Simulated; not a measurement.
# CH₅AlO₂: a spread of methods and bases, part 2 of 2

Gaussian basis; the settings change from run to run.

## 7. B97/def2-mTZVPP

Options: charge +1, multiplicity 2, restricted open-shell orbitals, a grid of angular degree 23, the search for lower states set to light.

in.yaml

```yaml
crystal:
  periodic: [false, false, false]
  atoms:
    - {symbol: C, position_ang: [-0.048532, 1.086897, -1.053153]}
    - {symbol: Al, position_ang: [0.022737, -0.299849, 0.292109]}
    - {symbol: O, position_ang: [1.027406, -1.641608, 0.023725]}
    - {symbol: O, position_ang: [-0.918634, -0.136706, 1.695555]}
    - {symbol: H, position_ang: [-0.449279, 0.697827, -1.993619]}
    - {symbol: H, position_ang: [-0.676326, 1.922521, -0.737759]}
    - {symbol: H, position_ang: [0.950901, 1.472359, -1.272774]}
    - {symbol: H, position_ang: [1.135639, -2.382262, 0.615903]}
    - {symbol: H, position_ang: [-0.955312, -0.765378, 2.412915]}
basis:
  gaussian: {orbitals: def2-mTZVPP, final_grid: {core_spheres: 8, valence_spheres: 7, degree: 23}}
total_charge: 1
magnetization: {spin_polarized: false, initial_magnetization: 1}
hamiltonian: {xc: {name: B97}}
scf: {lower_state_search: light}
```

Run with:

```console
dft run in.yaml --threads 4 --pin off --events-out ev --progress --plain --max-ram 10444MiB
```

Standard output:

```text
Functional definition: B97
  name "B97"
  cite "Becke, J. Chem. Phys. 107, 8554 (1997) doi:10.1063/1.475007"
  parameter cx = 0.1943
  parameter cx0 = 0.8094
  parameter cx1 = 0.5073
  parameter cx2 = 0.7481
  parameter css0 = 0.1737
  parameter css1 = 2.3487
  parameter css2 = -2.4868
  parameter cos0 = 0.9454
  parameter cos1 = 0.7471
  parameter cos2 = -4.5961
  exchange = spin_sum(e_x_unif_s*poly(b97_u_x, cx0, cx1, cx2)) + cx*exact_x
  correlation = spin_sum(e_c_pw_same_spin*poly(b97_u_same, css0, css1, css2))
      + integral(e_c_pw_opposite_spin*poly(b97_u_opposite, cos0, cos1, cos2))
1024 factors; their error is unknown
mean field evaluation 1: about -11778.7802 eV, gradient 1.2e2 eV
mean field evaluation 2: about -11709.5957 eV, gradient 2.0e2 eV
mean field evaluation 4: about -11797.2540 eV, gradient 3.9e1 eV
mean field evaluation 8: about -11799.8674 eV, gradient 2.2e1 eV
mean field evaluation 16: about -11801.3910 eV, gradient 8.3e0 eV
mean field evaluation 32: about -11801.6606 eV, gradient 6.9e-5 eV
mean field evaluation 64: about -11801.5851 eV, gradient 8.2e-1 eV
mean field evaluation 96: about -11740.5812 eV, gradient 7.9e1 eV
mean field evaluation 128: about -11801.4259 eV, gradient 2.1e0 eV
mean field -11801.66088855 eV, -433.7030382012 hartree, gradient 2.2e-6 eV, S^2 0.750000; 14 other end points of the search recorded, 0 dependent functions left out
reference -11801.66091167 eV, -433.7030390508 hartree; 20, 19 occupied and 94, 95 virtual orbitals, 1024 factors
Total energy: -11801.66091167 eV, -433.7030390508 hartree
```

Wall time 11 s (4 threads of Arm Neoverse V1, shared host).

## 8. rPW86-PBE/STO-3G

Set apart from the defaults: density fitting with cc-pVTZ-jkfit.

in.yaml: that of step 7 with these lines changed.

```diff
@@ -13,6 +13,3 @@
 basis:
-  gaussian: {orbitals: def2-mTZVPP, final_grid: {core_spheres: 8, valence_spheres: 7, degree: 23}}
-total_charge: 1
-magnetization: {spin_polarized: false, initial_magnetization: 1}
-hamiltonian: {xc: {name: B97}}
-scf: {lower_state_search: light}
+  gaussian: {orbitals: STO-3G, fitting: {mean_field: cc-pVTZ-jkfit}}
+hamiltonian: {xc: {name: rPW86-PBE}}
```

Launched as before.

Standard output:

```text
Functional definition: rPW86-PBE
  name "rPW86-PBE"
  cite "Murray, Lee & Langreth, J. Chem. Theory Comput. 5, 2754 (2009) doi:10.1021/ct900365q"
  cite "Perdew, Burke & Ernzerhof, Phys. Rev. Lett. 77, 3865 (1996) doi:10.1103/PhysRevLett.77.3865"
  parent pbe
  exchange = rpw86_x
  correlation = pbe_c
508 factors; integrals over basis functions are off by at most 8.1e-4 eV
mean field evaluation 1: about -11673.2460 eV, gradient 3.5e1 eV
mean field evaluation 2: about -11663.7707 eV, gradient 6.6e1 eV
mean field evaluation 4: about -11677.3726 eV, gradient 2.8e0 eV
mean field evaluation 8: about -11677.3929 eV, gradient 6.1e-2 eV
mean field -11677.39289662 eV, -429.1362737297 hartree, gradient 4.8e-5 eV, S^2 0.000000; 0 other end points of the search recorded, 0 dependent functions left out
reference -11677.39296740 eV, -429.1362763306 hartree; 20, 20 occupied and 9, 9 virtual orbitals, 508 factors
Total energy: -11677.39296740 eV, -429.1362763306 hartree
```

It took 0.7 s on 4 threads of Arm Neoverse V1, shared host.

## 9. B3LYP/6-31G

Options: atoms shaken by 0.15 Å.

in.yaml

```yaml
crystal:
  periodic: [false, false, false]
  atoms:
    - {symbol: C, position_ang: [0.220816, 1.012394, -1.093836]}
    - {symbol: Al, position_ang: [0.080461, -0.358764, 0.242806]}
    - {symbol: O, position_ang: [0.841325, -1.592397, 0.202860]}
    - {symbol: O, position_ang: [-1.053073, -0.149306, 1.806611]}
    - {symbol: H, position_ang: [-0.280516, 0.953121, -1.918034]}
    - {symbol: H, position_ang: [-0.881290, 2.008144, -0.776138]}
    - {symbol: H, position_ang: [1.016842, 1.493830, -1.310038]}
    - {symbol: H, position_ang: [0.983588, -2.267248, 0.569076]}
    - {symbol: H, position_ang: [-1.071200, -0.852891, 2.297233]}
basis:
  gaussian: {orbitals: 6-31G}
hamiltonian: {xc: {name: B3LYP}}
output: {forces: true}
```

Launched as before.

Standard output:

```text
Functional definition: B3LYP
  name "B3LYP"
  cite "Stephens, Devlin, Chabalowski & Frisch, J. Phys. Chem. 98, 11623 (1994) doi:10.1021/j100096a001"
  cite "Becke, Phys. Rev. A 38, 3098 (1988) doi:10.1103/PhysRevA.38.3098"
  cite "Lee, Yang & Parr, Phys. Rev. B 37, 785 (1988) doi:10.1103/PhysRevB.37.785"
  cite "Vosko, Wilk & Nusair, Can. J. Phys. 58, 1200 (1980) doi:10.1139/p80-159"
  parameter a0 = 0.2
  parameter ax = 0.72
  parameter ac = 0.81
  exchange = (1 - a0 - ax)*slater_x + ax*b88_x + a0*exact_x
  correlation = (1 - ac)*vwn_rpa_c + ac*lyp_c
579 factors; integrals over basis functions are off by at most 4.9e-4 eV
mean field evaluation 1: about -11787.3741 eV, gradient 9.4e1 eV
mean field evaluation 2: about -11760.2745 eV, gradient 1.4e2 eV
mean field evaluation 4: about -11804.2630 eV, gradient 9.0e0 eV
mean field evaluation 8: about -11804.5802 eV, gradient 2.8e-1 eV
mean field evaluation 16: about -11804.5804 eV, gradient 7.6e-6 eV
mean field -11804.58040766 eV, -433.8103285495 hartree, gradient 7.5e-6 eV, S^2 0.000000; 0 other end points of the search recorded, 0 dependent functions left out
the calculation of the forces begins
reference -11804.58065403 eV, -433.8103376035 hartree; 20, 20 occupied and 30, 30 virtual orbitals, 579 factors
Total energy: -11804.58065403 eV, -433.8103376035 hartree
Atom 0 at     0.220816     1.012394    -1.093836 Å, force    -6.692163     0.499636     6.500424 eV/Å
Atom 1 at     0.080461    -0.358764     0.242806 Å, force    -8.569473    12.643745     2.066576 eV/Å
Atom 2 at     0.841325    -1.592397     0.202860 Å, force     3.023077     3.744836    -7.565821 eV/Å
Atom 3 at    -1.053073    -0.149306     1.806611 Å, force     1.990454     6.632951    -7.519245 eV/Å
Atom 4 at    -0.280516     0.953121    -1.918034 Å, force    -2.931702    -1.858144    -5.779845 eV/Å
Atom 5 at    -0.881290     2.008144    -0.776138 Å, force     3.384078    -2.196626     0.036226 eV/Å
Atom 6 at     1.016842     1.493830    -1.310038 Å, force     6.045464     3.745056    -0.777915 eV/Å
Atom 7 at     0.983588    -2.267248     0.569076 Å, force     4.232182   -16.248145     7.709678 eV/Å
Atom 8 at    -1.071200    -0.852891     2.297233 Å, force    -0.481918    -6.963310     5.329922 eV/Å
Dipole moment:     0.240458    -0.504690    -0.123727 e Å
```

It took 0.7 s on 4 threads of Arm Neoverse V1, shared host.

Largest force 18.476 eV/Å, dipole 2.75 D.

## 10. r2SCAN/def2-SVPD

Options: unrestricted orbitals.

in.yaml

```yaml
crystal:
  periodic: [false, false, false]
  atoms:
    - {symbol: C, position_ang: [-0.048532, 1.086897, -1.053153]}
    - {symbol: Al, position_ang: [0.022737, -0.299849, 0.292109]}
    - {symbol: O, position_ang: [1.027406, -1.641608, 0.023725]}
    - {symbol: O, position_ang: [-0.918634, -0.136706, 1.695555]}
    - {symbol: H, position_ang: [-0.449279, 0.697827, -1.993619]}
    - {symbol: H, position_ang: [-0.676326, 1.922521, -0.737759]}
    - {symbol: H, position_ang: [0.950901, 1.472359, -1.272774]}
    - {symbol: H, position_ang: [1.135639, -2.382262, 0.615903]}
    - {symbol: H, position_ang: [-0.955312, -0.765378, 2.412915]}
basis:
  gaussian: {orbitals: def2-SVPD}
magnetization: {spin_polarized: true, initial_magnetization: 0}
hamiltonian: {xc: {name: r2SCAN}}
output: {forces: true}
```

Same command.

Standard output:

```text
Functional definition: r2SCAN
  name "r2SCAN"
  cite "Furness, Kaplan, Ning, Perdew & Sun, J. Phys. Chem. Lett. 11, 8208 (2020) doi:10.1021/acs.jpclett.0c02405"
  cite "Furness, Kaplan, Ning, Perdew & Sun, J. Phys. Chem. Lett. 11, 9248 (2020) doi:10.1021/acs.jpclett.0c03077"
  parent r2scan
  parameter k0 = 0.174
  parameter k1 = 0.065
  parameter a1 = 4.9479
  exchange = r2scan_x(k0 = k0, k1 = k1, a1 = a1)
  correlation = r2scan_c
1088 factors; their error is unknown
mean field evaluation 1: about -11786.6194 eV, gradient 6.7e1 eV
mean field evaluation 2: about -11743.7947 eV, gradient 1.2e2 eV
mean field evaluation 4: about -11803.6638 eV, gradient 7.6e0 eV
mean field evaluation 8: about -11803.9504 eV, gradient 9.6e-2 eV
mean field evaluation 16: about -11803.8919 eV, gradient 7.2e-5 eV
mean field -11803.89185526 eV, -433.7850247156 hartree, gradient 7.2e-5 eV, S^2 0.000000; 0 other end points of the search recorded, 0 dependent functions left out
the calculation of the forces begins
reference -11803.89187518 eV, -433.7850254476 hartree; 20, 20 occupied and 110, 110 virtual orbitals, 1088 factors
Total energy: -11803.89187518 eV, -433.7850254476 hartree
Atom 0 at    -0.048532     1.086897    -1.053153 Å, force     0.002350    -0.244751     0.258161 eV/Å
Atom 1 at     0.022737    -0.299849     0.292109 Å, force    -0.025009     0.477958    -0.453717 eV/Å
Atom 2 at     1.027406    -1.641608     0.023725 Å, force     0.281007    -0.290197    -0.169530 eV/Å
Atom 3 at    -0.918634    -0.136706     1.695555 Å, force    -0.278329     0.146060     0.310635 eV/Å
Atom 4 at    -0.449279     0.697827    -1.993619 Å, force    -0.086667    -0.068284    -0.250437 eV/Å
Atom 5 at    -0.676326     1.922521    -0.737759 Å, force    -0.154074     0.224127     0.053317 eV/Å
Atom 6 at     0.950901     1.472359    -1.272774 Å, force     0.238335     0.110567    -0.084867 eV/Å
Atom 7 at     1.135639    -2.382262     0.615903 Å, force     0.086648    -0.234563     0.102541 eV/Å
Atom 8 at    -0.955312    -0.765378     2.412915 Å, force    -0.064261    -0.120918     0.233897 eV/Å
Dipole moment:     0.012457    -0.234182     0.221419 e Å
```

Wall time 3.8 s (4 threads of Arm Neoverse V1, shared host).

Largest force 0.659 eV/Å, dipole 1.55 D, ⟨S²⟩ 0.000.

## 11. The runs in one table

| level | charge | multiplicity | geometry | functions | energy (eV) | time |
| --- | --- | --- | --- | --- | --- | --- |
| B2GP-PLYP/6-31++G** | 0 | 1 | relaxed | 110 | -11802.476 | 2.3 s |
| PBEsol/def2-TZVPD | -1 | 2 | shaken | 205 | -11767.266 | 16 s |
| LC-wPBE/cc-pVDZ | 1 | 2 | relaxed | 85 | -11796.155 | 3.9 s |
| BLYP/cc-pVTZ-DK | 0 | 1 | relaxed | 194 | -11829.676 | 1.1 s |
| CAM-B3LYP/def2-SVP | 0 | 1 | relaxed | 85 | -11804.847 | 0.7 s |
| B97/def2-mTZVPP | 1 | 2 | relaxed | 114 | -11801.661 | 11 s |
| rPW86-PBE/STO-3G | 0 | 1 | relaxed | 29 | -11677.393 | 0.7 s |
| B3LYP/6-31G | 0 | 1 | shaken | 50 | -11804.581 | 0.7 s |
| r2SCAN/def2-SVPD | 0 | 1 | relaxed | 130 | -11803.892 | 3.8 s |

## 12. Summary of results

What follows sums up all 2 parts.

| quantity | value |
| --- | --- |
| runs | 9 |
| quickest | CAM-B3LYP/def2-SVP, 0.7 s |
| slowest | PBEsol/def2-TZVPD, 16 s |
| spread of total energies, same state and geometry | 152.3 eV |
| dipole, same state and geometry | 1.55 to 1.60 D |

**Reading.** Run time spans a factor of 23, from CAM-B3LYP/def2-SVP to PBEsol/def2-TZVPD. The jobs differ in tasks and options as well as level. The totals spread over 152 eV; they can't be compared across methods or bases. Some of these runs are scalar-relativistic and others not, which shifts the totals of all-electron atoms past neon by eV; core potentials, where a basis has them, take the core out of the total altogether. At the PBE0-D4/def2-TZVP geometry and in the same state, runs without warnings or point charges leave forces up to 0.66 eV/Å (r2SCAN/def2-SVPD), against 18.5 eV/Å where the atoms were moved.
